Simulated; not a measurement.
**TiOs: one atom moved over a plane**

This session takes TiOs and sets out to map the energy of atom 2 (Os) over a plane.

Method: DFT r2SCAN, scalar-relativistic, plane waves, PAW.

### Step 1. The starting structure

Symmetry: Pm-3m, No. 221, cubic system. The conventional cell has a = 3.080 Å, b = 3.080 Å, c = 3.080 Å, α = 90.00°, β = 90.00°, γ = 90.00°. Ti (site symmetry m-3m) has 8 Os at 2.67 Å in its first shell of neighbours. Os (site symmetry m-3m) has 8 Ti at 2.67 Å in its first shell of neighbours.

As a file:

```
Ti Os
1.0
     3.08000    0.00000    0.00000
     0.00000    3.08000    0.00000
     0.00000    0.00000    3.08000
Ti Os
1 1
Cartesian
  1.5400 1.5400 1.5400
  0.0000 0.0000 0.0000
```

No relaxation comes first: the listed cell is the starting point.

### Step 2. Zero of energy

Reference values: F = -13903.6319 eV; pressure 0.19 GPa; largest force 0.000 eV/Å; gap on the mesh none (metal). It was computed beforehand with the settings of the runs below.

### Step 3. Setting up one atom moved over a plane

Atom 2 (Os) is moved by p along (1.000, 0.000, 0.000) and q along (0.000, 1.000, 0.000) (Å), all else fixed; its images in the other cells move with it. Points alike by symmetry are run once.

### Step 4. Point p = -0.300, q = -0.300

Input file input.yaml:

```yaml
crystal:
  lattice:
    - [3.08, 0.0, 0.0]
    - [0.0, 3.08, 0.0]
    - [0.0, 0.0, 3.08]
  atoms:
    - { symbol: Ti, position: [0.5, 0.5, 0.5] }
    - { symbol: Os, position: [-0.0974025974, -0.0974025974, 0.0] }
basis:
  ecutwfc: 500
kpoints:
  mp_grid: { grid: [16, 16, 16] }
hamiltonian:
  xc: r2scan
scf:
  occupations: { method: gaussian, width: 0.15 }
output:
  forces: true
  stress: true
  eigenvalues: true
```

Launch:

```sh
$ dft run input.yaml --threads 1 --pin off --max-ram 2560MiB --backend cpu --events-out ev --progress --plain --runs-dir out
```

The log of the run (excerpt; [...] marks lines left out):

```text
Warning: RAYON_NUM_THREADS=1 ignored (pool sized by the plan → 1); use --threads N
[...]
Pseudopotentials: kind: paw
Pseudopotential: Ti, paw, valence charge 12, recommended cutoff 500 eV (meta_gga), Ti.paw
Pseudopotential: Os, paw, valence charge 16, recommended cutoff 500 eV (meta_gga), Os.paw
Functional definition: r2SCAN
[...]
Crystal: 2 atoms, lattice volume = 29.218 Å³
Basis set: ecut = 500 eV, 739 PW (Γ), exchange–correlation on 96×96×96 points (64 copies of the dense FFT grid, shifted against one another)
Bands: 18, of which v1, the nominal top of the filled ones, is band 14 counted from 1 (13 counted from 0)
Symmetry: 4 space group operations
Space group: Amm2 (ITA 38), of the structure as read, at distance tolerance 3.1e-5 Å
k-points: 657 of 4096 (time reversal used)
[...]
SCF iter   1: F=—  HF=-13902.870970 eV  |F-HF|=—  |Δ(HF+E_count)|=         —  Δρ=3.18e-2  dr2=4.59e-1  dr2_τ=9.19e-2  ethr=1.77e-3  ⟨swp⟩=4.0  Hψ=47142  notcnv=0
[...]
SCF iter   9: F=-13902.873950 eV  HF=-13902.873950 eV  |F-HF|=6.73e-10  |Δ(HF+E_count)|=   1.13e-8  Δρ=1.39e-6  dr2=9.28e-10  dr2_τ=2.06e-11  ethr=3.57e-10  ⟨swp⟩=4.0  Hψ=33928  notcnv=0
the search or the solves at the SCF's close seem to have found levels that the self-consistency loop had missed (the run counts 1). By its estimate they hold under 1e-12 electrons; where the run keeps them, the occupations were computed again with them
[...]
SCF converged after 9 iterations
Free energy (F): -13902.873950 eV
[...]
E sigma→0 (E₀):  -13902.872602 eV
Entropy (-TS):   -0.002695 eV (-1.348 meV/atom)
Fermi energy:    20.555006 eV
[...]
--- Forces (eV/Å), atoms counted from 1 ---
  atom   1  Ti    -2.82851228    -2.82851228     0.00000000
  atom   2  Os     2.82850058     2.82850058     0.00000000
[...]
--- Stress (GPa, compression-positive) ---
       14.339685       7.851476       0.000000
        7.851476      14.339685       0.000000
        0.000000       0.000000      19.481532
  P = ⅓ Tr σ = 16.0536 GPa (160.536 kbar)
--- Band table (eV; the first three rows and the last of 657) ---
  k-point 0: bands = ["-67.6012", "-38.9687", "-26.4499", "-26.4472", "-26.3391", "-14.0941", "-14.0812", "-14.0534", "11.3965", "14.5386", "15.0054", "18.1160", "19.1374", "19.2568", "21.3561", "22.5470", "23.2546", "23.4864"]
[...]
```

Wall time 87 s (1 thread of Arm Neoverse V1, shared host); peak memory 0.76 GiB.

### Step 5. At p = -0.300, q = 0.000

input.yaml, as its differences from that of step 4:

```diff
@@ -7,3 +7,3 @@
     - { symbol: Ti, position: [0.5, 0.5, 0.5] }
-    - { symbol: Os, position: [-0.0974025974, -0.0974025974, 0.0] }
+    - { symbol: Os, position: [-0.0974025974, 0.0, 0.0] }
 basis:
```

Launch:

```sh
$ dft run input.yaml --threads 1 --pin off --max-ram 2560MiB --backend cpu --events-out ev --progress --plain --runs-dir out
```

The log of the run (excerpt; [...] marks lines left out):

```text
[...]
SCF converged after 9 iterations
Free energy (F): -13903.281605 eV
[...]
E sigma→0 (E₀):  -13903.279757 eV
Entropy (-TS):   -0.003694 eV (-1.847 meV/atom)
Fermi energy:    20.483969 eV
[...]
--- Forces (eV/Å), atoms counted from 1 ---
  atom   1  Ti    -2.37686261    -0.00000000     0.00000000
  atom   2  Os     2.37685389     0.00000000     0.00000000
[...]
--- Stress (GPa, compression-positive) ---
        4.961595      -0.000000       0.000000
       -0.000000       9.041168       0.000000
        0.000000       0.000000       9.041168
  P = ⅓ Tr σ = 7.6813 GPa (76.813 kbar)
--- Band table (eV; the first three rows and the last of 405) ---
  k-point 0: bands = ["-67.6232", "-39.0828", "-26.4194", "-26.4194", "-26.3759", "-14.2041", "-14.1580", "-14.1580", "11.3197", "14.5637", "15.0296", "18.4201", "19.0567", "19.0567", "21.5501", "22.6638", "23.6584", "23.6584"]
[...]
```

It took 54 s on 1 thread of Arm Neoverse V1, shared host; peak memory 0.61 GiB.

### Step 6. At p = -0.300, q = -0.150

input.yaml, as its differences from that of step 5:

```diff
@@ -7,3 +7,3 @@
     - { symbol: Ti, position: [0.5, 0.5, 0.5] }
-    - { symbol: Os, position: [-0.0974025974, 0.0, 0.0] }
+    - { symbol: Os, position: [-0.0974025974, -0.0487012987, 0.0] }
 basis:
```

Launch:

```sh
$ dft run input.yaml --threads 1 --pin off --max-ram 2560MiB --backend cpu --events-out ev --progress --plain --runs-dir out
```

The log of the run (excerpt; [...] marks lines left out):

```text
Warning: RAYON_NUM_THREADS=1 ignored (pool sized by the plan → 1); use --threads N
[...]
Pseudopotentials: kind: paw
Pseudopotential: Ti, paw, valence charge 12, recommended cutoff 500 eV (meta_gga), Ti.paw
Pseudopotential: Os, paw, valence charge 16, recommended cutoff 500 eV (meta_gga), Os.paw
Functional definition: r2SCAN
[...]
Crystal: 2 atoms, lattice volume = 29.218 Å³
Basis set: ecut = 500 eV, 739 PW (Γ), exchange–correlation on 96×96×96 points (64 copies of the dense FFT grid, shifted against one another)
Bands: 18, of which v1, the nominal top of the filled ones, is band 14 counted from 1 (13 counted from 0)
Symmetry: 2 space group operations
Space group: Pm (ITA 6), of the structure as read, at distance tolerance 3.1e-5 Å
k-points: 1170 of 4096 (time reversal used)
[...]
SCF iter   1: F=—  HF=-13903.192384 eV  |F-HF|=—  |Δ(HF+E_count)|=         —  Δρ=3.32e-2  dr2=5.09e-1  dr2_τ=8.79e-2  ethr=1.77e-3  ⟨swp⟩=4.1  Hψ=83398  notcnv=0
[...]
SCF iter   9: F=-13903.183717 eV  HF=-13903.183717 eV  |F-HF|=4.87e-10  |Δ(HF+E_count)|=   1.36e-8  Δρ=1.20e-6  dr2=6.89e-10  dr2_τ=2.47e-11  ethr=3.57e-10  ⟨swp⟩=3.9  Hψ=60192  notcnv=0
[...]
SCF converged after 9 iterations
Free energy (F): -13903.183717 eV
[...]
E sigma→0 (E₀):  -13903.181839 eV
Entropy (-TS):   -0.003755 eV (-1.877 meV/atom)
Fermi energy:    20.531117 eV
[...]
--- Forces (eV/Å), atoms counted from 1 ---
  atom   1  Ti    -2.47418579    -1.32835311     0.00000000
  atom   2  Os     2.47417378     1.32834684     0.00000000
[...]
--- Stress (GPa, compression-positive) ---
        7.237176       3.664221       0.000000
        3.664221      10.646866       0.000000
        0.000000       0.000000      11.596084
  P = ⅓ Tr σ = 9.8267 GPa (98.267 kbar)
--- Band table (eV; the first three rows and the last of 1170) ---
  k-point 0: bands = ["-67.6195", "-39.0519", "-26.4311", "-26.4294", "-26.3646", "-14.1721", "-14.1392", "-14.1298", "11.3393", "14.5779", "14.9991", "18.3402", "19.0751", "19.1080", "21.5555", "22.5624", "23.5430", "23.6151"]
[...]
```

Run time: 2.1 min. Hardware: 1 thread of Arm Neoverse V1, shared host; peak memory 1.1 GiB.

### Step 7. p = -0.150, q = 0.000

input.yaml, as its differences from that of step 6:

```diff
@@ -7,3 +7,3 @@
     - { symbol: Ti, position: [0.5, 0.5, 0.5] }
-    - { symbol: Os, position: [-0.0974025974, -0.0487012987, 0.0] }
+    - { symbol: Os, position: [-0.0487012987, 0.0, 0.0] }
 basis:
```

Launch:

```sh
$ dft run input.yaml --threads 1 --pin off --max-ram 2560MiB --backend cpu --events-out ev --progress --plain --runs-dir out
```

The log of the run (excerpt; [...] marks lines left out):

```text
Warning: RAYON_NUM_THREADS=1 ignored (pool sized by the plan → 1); use --threads N
[...]
Pseudopotentials: kind: paw
Pseudopotential: Ti, paw, valence charge 12, recommended cutoff 500 eV (meta_gga), Ti.paw
Pseudopotential: Os, paw, valence charge 16, recommended cutoff 500 eV (meta_gga), Os.paw
Functional definition: r2SCAN
[...]
Crystal: 2 atoms, lattice volume = 29.218 Å³
Basis set: ecut = 500 eV, 739 PW (Γ), exchange–correlation on 96×96×96 points (64 copies of the dense FFT grid, shifted against one another)
Bands: 18, of which v1, the nominal top of the filled ones, is band 14 counted from 1 (13 counted from 0)
Symmetry: 8 space group operations
Space group: P4mm (ITA 99), of the structure as read, at distance tolerance 3.1e-5 Å
k-points: 405 of 4096 (time reversal used)
[...]
the search or the solves at the SCF's close seem to have found levels that the self-consistency loop had missed (the run counts 6). By its estimate they hold under 1e-12 electrons; where the run keeps them, the occupations were computed again with them
[...]
SCF converged after 9 iterations
Free energy (F): -13903.545995 eV
[...]
E sigma→0 (E₀):  -13903.543949 eV
Entropy (-TS):   -0.004092 eV (-2.046 meV/atom)
Fermi energy:    20.305729 eV
[...]
--- Forces (eV/Å), atoms counted from 1 ---
  atom   1  Ti    -1.16171622    -0.00000000     0.00000000
  atom   2  Os     1.16171273     0.00000000     0.00000000
[...]
--- Stress (GPa, compression-positive) ---
        1.637898       0.000000       0.000000
       -0.000000       2.403299       0.000000
        0.000000       0.000000       2.403299
  P = ⅓ Tr σ = 2.1482 GPa (21.482 kbar)
--- Band table (eV; the first three rows and the last of 405) ---
  k-point 0: bands = ["-67.6351", "-39.1389", "-26.4021", "-26.4021", "-26.3921", "-14.2262", "-14.2126", "-14.2126", "11.2671", "14.7455", "14.8616", "18.7227", "18.8835", "18.8835", "22.1282", "22.4323", "23.9500", "23.9500"]
[...]
```

Wall time 57 s (1 thread of Arm Neoverse V1, shared host); peak memory 0.61 GiB.

### Step 8. At p = -0.150, q = -0.150

input.yaml, as its differences from that of step 7:

```diff
@@ -7,3 +7,3 @@
     - { symbol: Ti, position: [0.5, 0.5, 0.5] }
-    - { symbol: Os, position: [-0.0487012987, 0.0, 0.0] }
+    - { symbol: Os, position: [-0.0487012987, -0.0487012987, 0.0] }
 basis:
@@ -20 +20,5 @@
   eigenvalues: true
+  write_density: true
+  write_potential: true
+  elf: true
+  volumetric_format: npy
```

Launch:

```sh
$ dft run input.yaml --threads 1 --pin off --max-ram 2560MiB --backend cpu --events-out ev --progress --plain --runs-dir out
```

The log of the run:

```text
[... 38 lines left out ...]
SCF 1 converged in 9 iterations: F = -13903.457293 eV  dr2 = 1.70e-9
SCF converged after 9 iterations
Free energy (F): -13903.457293 eV
Harris-Foulkes:  -13903.457293 eV  (|F-HF|=1.35e-9)
Internal energy: -13903.453542 eV  (E = F + TS)
E sigma→0 (E₀):  -13903.455417 eV
Entropy (-TS):   -0.003752 eV (-1.876 meV/atom)
Fermi energy:    20.367003 eV
--- Per-component energies (eV) ---
  E_band       = -254.847488
  E_kinetic    = 838.612332
  E_local      = -1597.825809  (includes V_loc(G=0)·N_el)
  E_nonlocal   = 4.180070
  E_hartree    = 659.064952
  E_xc         = -347.558882
  E_vxc        = -449.420082  (∫ρ·V_xc dr)
  E_paw        = -10095.394330  (= ΣΔE_a)
  E_vpaw       = -396.177595  (= ΣTr[D̂ρ^β])
  E_aug_tail   = -0.000061  (compensation charges beyond the density's cutoff)
  E_vtau       = 27.654026  (kinetic-family band-sum trace: ∫τ·v_τ [+ j·A + Jᵃ·Aᵃ] dr)
  E_ewald      = -3363.893343
  E_core_change = -0.638470  (= ΣΔE_core)
  E_smearing   = -0.003752  (= −TS)
  E_closure    = 0.000000  (closes the sum)
  Σ components = -13903.457293   (vs F -13903.457293, Δ=0.00e0)
--- Forces (eV/Å), atoms counted from 1 ---
  atom   1  Ti    -1.19249638    -1.19249638     0.00000000
  atom   2  Os     1.19249012     1.19249012     0.00000000
  max |Σ_I F_I| component: 6.26e-6 eV/Å
--- Stress (GPa, compression-positive) ---
        3.861287       1.751793       0.000000
        1.751793       3.861287       0.000000
        0.000000       0.000000       4.788593
  P = ⅓ Tr σ = 4.1704 GPa (41.704 kbar)
--- Band table (eV; the first three rows and the last of 657) ---
  k-point 0: bands = ["-67.6328", "-39.1179", "-26.4135", "-26.4104", "-26.3836", "-14.2074", "-14.2025", "-14.1915", "11.2853", "14.7398", "14.8568", "18.6233", "18.9305", "18.9397", "22.0592", "22.3671", "23.8325", "23.8616"]
  k-point 1: bands = ["-67.6325", "-39.1173", "-26.4165", "-26.4126", "-26.3829", "-14.2076", "-14.2025", "-14.2016", "11.3756", "14.8080", "14.8931", "18.6045", "18.9179", "18.9556", "21.9170", "22.3954", "23.7664", "23.8285"]
  k-point 2: bands = ["-67.6318", "-39.1155", "-26.4329", "-26.4107", "-26.3808", "-14.2305", "-14.2080", "-14.2023", "11.6402", "15.0002", "15.0054", "18.5541", "18.8536", "19.0271", "21.5558", "22.4702", "23.5585", "23.6081"]
  k-point 656: bands = ["-67.6130", "-39.0517", "-26.5488", "-26.5446", "-26.5160", "-14.4128", "-14.4074", "-14.3957", "16.2745", "16.2992", "16.3328", "18.6215", "18.6858", "18.6988", "21.7741", "21.7844", "23.5194", "23.5344"]
```

It took 96 s on 1 thread of Arm Neoverse V1, shared host; peak memory 0.74 GiB.

The maps below are laid out on this run's own conventional cell (a, b, c = 3.080, 4.356, 4.356 Å).

Density in a lattice plane of the grid's cell (edges 3.08 and 4.36 Å, at 0.500 of the third edge), which holds Ti and Os.

Ten even steps from ' ' (0.18 e/Å³) to '@' (10.14 e/Å³):
```
          ::**%%@@%%**::        
          ..--++**++--..        
            ..::::::..          
                                
                                
                                
....                          ..
----::..                  ..::--
****==::..              ..::==**
####**--..              ..--**##
####**==..              ..==**##
####**--..              ..--**##
**++==::..              ..::==++
----::..                  ..::--
....                          ..
                                
            ..::::::..          
          ..--++**++--..        
          ::**%%@@%%**::        
        ..--##@@@@@@##--..      
```
Columns run along the first of these edges and rows up along the second, over one cell in 16 and 20 even steps from the bottom left corner. Atoms in the plane (fractional): Ti at (0.50, 1.00), Os at (0.00, 0.45).

ELF in the same plane.

Ten even steps from ' ' (0.00) to '@' (0.73):
```
--::....==%%##==..==##%%==....::
----....--##@@%%##%%@@##--....--
====::....==##%%%%%%##==....::==
======::....::--==--::....::====
========--::..........::--======
============----------==========
******++======++++++======++****
@@@@%%##++====++**++====++##%%@@
@@@@@@%%++----++**++----++%%@@@@
++##@@%%++::--++**++--::++%%@@##
--++%%%%++::::++**++::::++%%%%++
**##@@%%++----++##++----++%%@@##
@@@@@@%%++--==******==--++%%@@@@
%%%%%%##++====++++++====++##%%%%
******++++==--::::::--==++++****
++++++++------------------++++++
++++++--::--**######**--::--++++
**++--..--**%%######%%**--..--++
++--....==%%##--..--##%%==....--
--::....==%%**..  ..**%%==....::
```
Columns run along the first of these edges and rows up along the second, over one cell in 16 and 20 even steps from the bottom left corner. Atoms in the plane (fractional): Ti at (0.50, 1.00), Os at (0.00, 0.45).

Both are smooth fields of the valence electrons: close to the nuclei they are not physical.

The highest ELF values outside the cores: 0.53 between the atoms, 1.6 Å from Ti; 0.53 on the Os–Os line, 1.6 Å from Os.

### Step 9. The scan collected

Energy above the undisturbed cell in eV/cell; points alike by symmetry are filled in, and a dash was not computed:

```
 p \ q  -0.300  -0.150  0.000  0.150  0.300
-0.300   0.758   0.448  0.350  0.448  0.758
-0.150   0.448   0.175  0.086  0.175  0.448
 0.000   0.350   0.086  0.000  0.086  0.350
 0.150   0.448   0.175  0.086  0.175  0.448
 0.300   0.758   0.448  0.350  0.448  0.758
```

Pressure in GPa:

```
 p \ q  -0.300  -0.150  0.000  0.150  0.300
-0.300    16.1     9.8    7.7    9.8   16.1
-0.150     9.8     4.2    2.1    4.2    9.8
 0.000     7.7     2.1    0.2    2.1    7.7
 0.150     9.8     4.2    2.1    4.2    9.8
 0.300    16.1     9.8    7.7    9.8   16.1
```

### Step 10. What came out

```
                         quantity                                       value
                    highest point  0.758 eV/cell at (p, q) = (-0.300, -0.300)
lowest point away from the origin            0.086 eV/cell at (-0.150, 0.000)
```

No computed point lies below the origin. Read as harmonic, the points at ±0.150 Å give force constants of 7.64 eV/Å² along p and 7.64 eV/Å² along q, so the site is nearly isotropic in this plane. Spin-orbit coupling is left out for Os.
